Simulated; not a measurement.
**CdS: substituted relatives**

What happens to the structure of CdS under Cd → Ag; Cd → Ag, S → Cl? Each swap replaces an element on all its sites; cell and atoms are relaxed again.

Program: an electronic-structure code. Level of theory: DFT PBE, scalar-relativistic, plane waves, PAW. These are calculated values, not measurements.

2 further runs of the same task are left out: 2 set aside as unsound or not needed.

## 1. The starting structure

The structure is hexagonal, space group P6_3mc (No. 186). Conventional cell: a = 4.197 Å, b = 4.197 Å, c = 6.831 Å, α = 90.00°, β = 90.00°, γ = 120.00°. Cd (site symmetry 3m) has 4 S at 2.57 Å as nearest neighbours. Around S (site symmetry 3m) lie 4 Cd at 2.57 Å.

Structure file:

```xyz
4
Lattice="4.1970 0.0000 0.0000 -2.0985 3.6347 0.0000 0.0000 0.0000 6.8315" Properties=species:S:1:pos:R:3 pbc="T T T"
Cd    2.0985    1.2116    3.4175
Cd    0.0000    2.4231    0.0018
S     2.0985    1.2116    5.9894
S     0.0000    2.4231    2.5737
```

It goes back to an entry of the Materials Project.

This cell was relaxed beforehand with the same method: volume 26.05 Å³/atom, gap on the mesh 1.11 eV.

## 2. Seeking the band edges

Contents of input.yaml:

```yaml
crystal:
  lattice:
    - [4.1969733342, 0.0, 0.0]
    - [-2.0984866671, 3.6346855264, 0.0]
    - [0.0, 0.0, 6.8314511238]
  atoms:
    - { symbol: Cd, position: [0.6666666667, 0.3333333333, 0.5002641353] }
    - { symbol: Cd, position: [0.3333333333, 0.6666666667, 0.0002641353] }
    - { symbol: S, position: [0.6666666667, 0.3333333333, 0.8767358647] }
    - { symbol: S, position: [0.3333333333, 0.6666666667, 0.3767358647] }
basis:
  ecutwfc: 420
kpoints:
  mp_grid: { grid: [9, 9, 4] }
  band_path: { path: [VBM, CBM], npoints: 2 }
hamiltonian:
  xc: pbe
scf:
  occupations: { method: gaussian, width: 0.02 }
output:
  forces: true
  stress: true
  eigenvalues: true
checkpoint:
  read: start.run
  write: ck
  compress: false
  write_wavefunctions: false
  write_every: 100000
```

Command:

```bash
> dft run input.yaml --threads 1 --pin off --max-ram 2560MiB --backend cpu --events-out ev --progress --plain --runs-dir out
```

Standard output, shortened:

```text
[...]
SCF converged after 2 iterations
Free energy (F): -18315.662312 eV
[...]
E sigma→0 (E₀):  -18315.662312 eV
Fermi energy:    6.791471 eV
[...]
--- Forces (eV/Å), atoms counted from 1 ---
  atom   1  Cd     0.00000000     0.00000000    -0.00169056
  atom   2  Cd     0.00000000    -0.00000000    -0.00169056
  atom   3  S     -0.00000000     0.00000000     0.00169112
  atom   4  S      0.00000000    -0.00000000     0.00169112
[...]
--- Stress (GPa, compression-positive) ---
       -0.033557       0.000000      -0.000000
        0.000000      -0.033557       0.000000
       -0.000000       0.000000      -0.037038
  P = ⅓ Tr σ = -0.0347 GPa (-0.347 kbar)
--- Band table (eV; the first three rows and the last of 36) ---
[...]
```

Run time: 17 s. Hardware: 1 thread of Intel Xeon Platinum 8488C (Sapphire Rapids), shared host; peak memory 0.42 GiB.

start.run is the saved state of the run that this one goes on from.

The edges found: valence top at (0.000, 0.000, 0.000), conduction bottom at (0.000, 0.000, 0.000), gap 1.110 eV.

## 3. The substitution Cd → Ag

The start of AgS: fractional positions of relaxed CdS, cell scaled by 1.003, a guess from tabulated radii.

## 4. Probe: one point at the start (AgS)

Contents of input.yaml:

```yaml
crystal:
  lattice:
    - [4.2081989437, 0.0, 0.0]
    - [-2.1040994719, 3.6444071894, 0.0]
    - [0.0, 0.0, 6.849723149]
  atoms:
    - { symbol: Ag, position: [0.6666666667, 0.3333333333, 0.5002641353] }
    - { symbol: Ag, position: [0.3333333333, 0.6666666667, 0.0002641353] }
    - { symbol: S, position: [0.6666666667, 0.3333333333, 0.8767358647] }
    - { symbol: S, position: [0.3333333333, 0.6666666667, 0.3767358647] }
basis:
  ecutwfc: 420
kpoints:
  mp_grid: { grid: [6, 6, 4] }
hamiltonian:
  xc: pbe
scf:
  occupations: { method: gaussian, width: 0.1 }
output:
  forces: true
  stress: true
  eigenvalues: true
```

Command:

```bash
> dft run input.yaml --threads 1 --pin off --max-ram 2560MiB --backend cpu --events-out ev --progress --plain --runs-dir out
```

Standard output, shortened:

```text
[...]
SCF converged after 6 iterations
Free energy (F): -16984.377979 eV
[...]
E sigma→0 (E₀):  -16984.369300 eV
Entropy (-TS):   -0.017358 eV (-4.340 meV/atom)
Fermi energy:    5.552506 eV
[...]
--- Forces (eV/Å), atoms counted from 1 ---
  atom   1  Ag     0.00000000     0.00000000     0.08664484
  atom   2  Ag    -0.00000000    -0.00000000     0.08664484
  atom   3  S      0.00000000     0.00000000    -0.08665795
  atom   4  S     -0.00000000     0.00000000    -0.08665795
[...]
--- Stress (GPa, compression-positive) ---
       -5.486887      -0.000000      -0.000000
        0.000000      -5.486887      -0.000000
       -0.000000      -0.000000      -5.125264
  P = ⅓ Tr σ = -5.3663 GPa (-53.663 kbar)
--- Band table (eV; the first three rows and the last of 21) ---
[...]
```

Run time: 5.2 s. Hardware: 1 thread of Intel Xeon Platinum 8488C (Sapphire Rapids), shared host; peak memory 0.39 GiB.

From the probe: pressure -5.4 GPa, largest force 0.09 eV/Å, gap on this mesh none (metal). By this gap the next run takes a mesh of 12×12×6.

(Continued in part 2 of 4.)
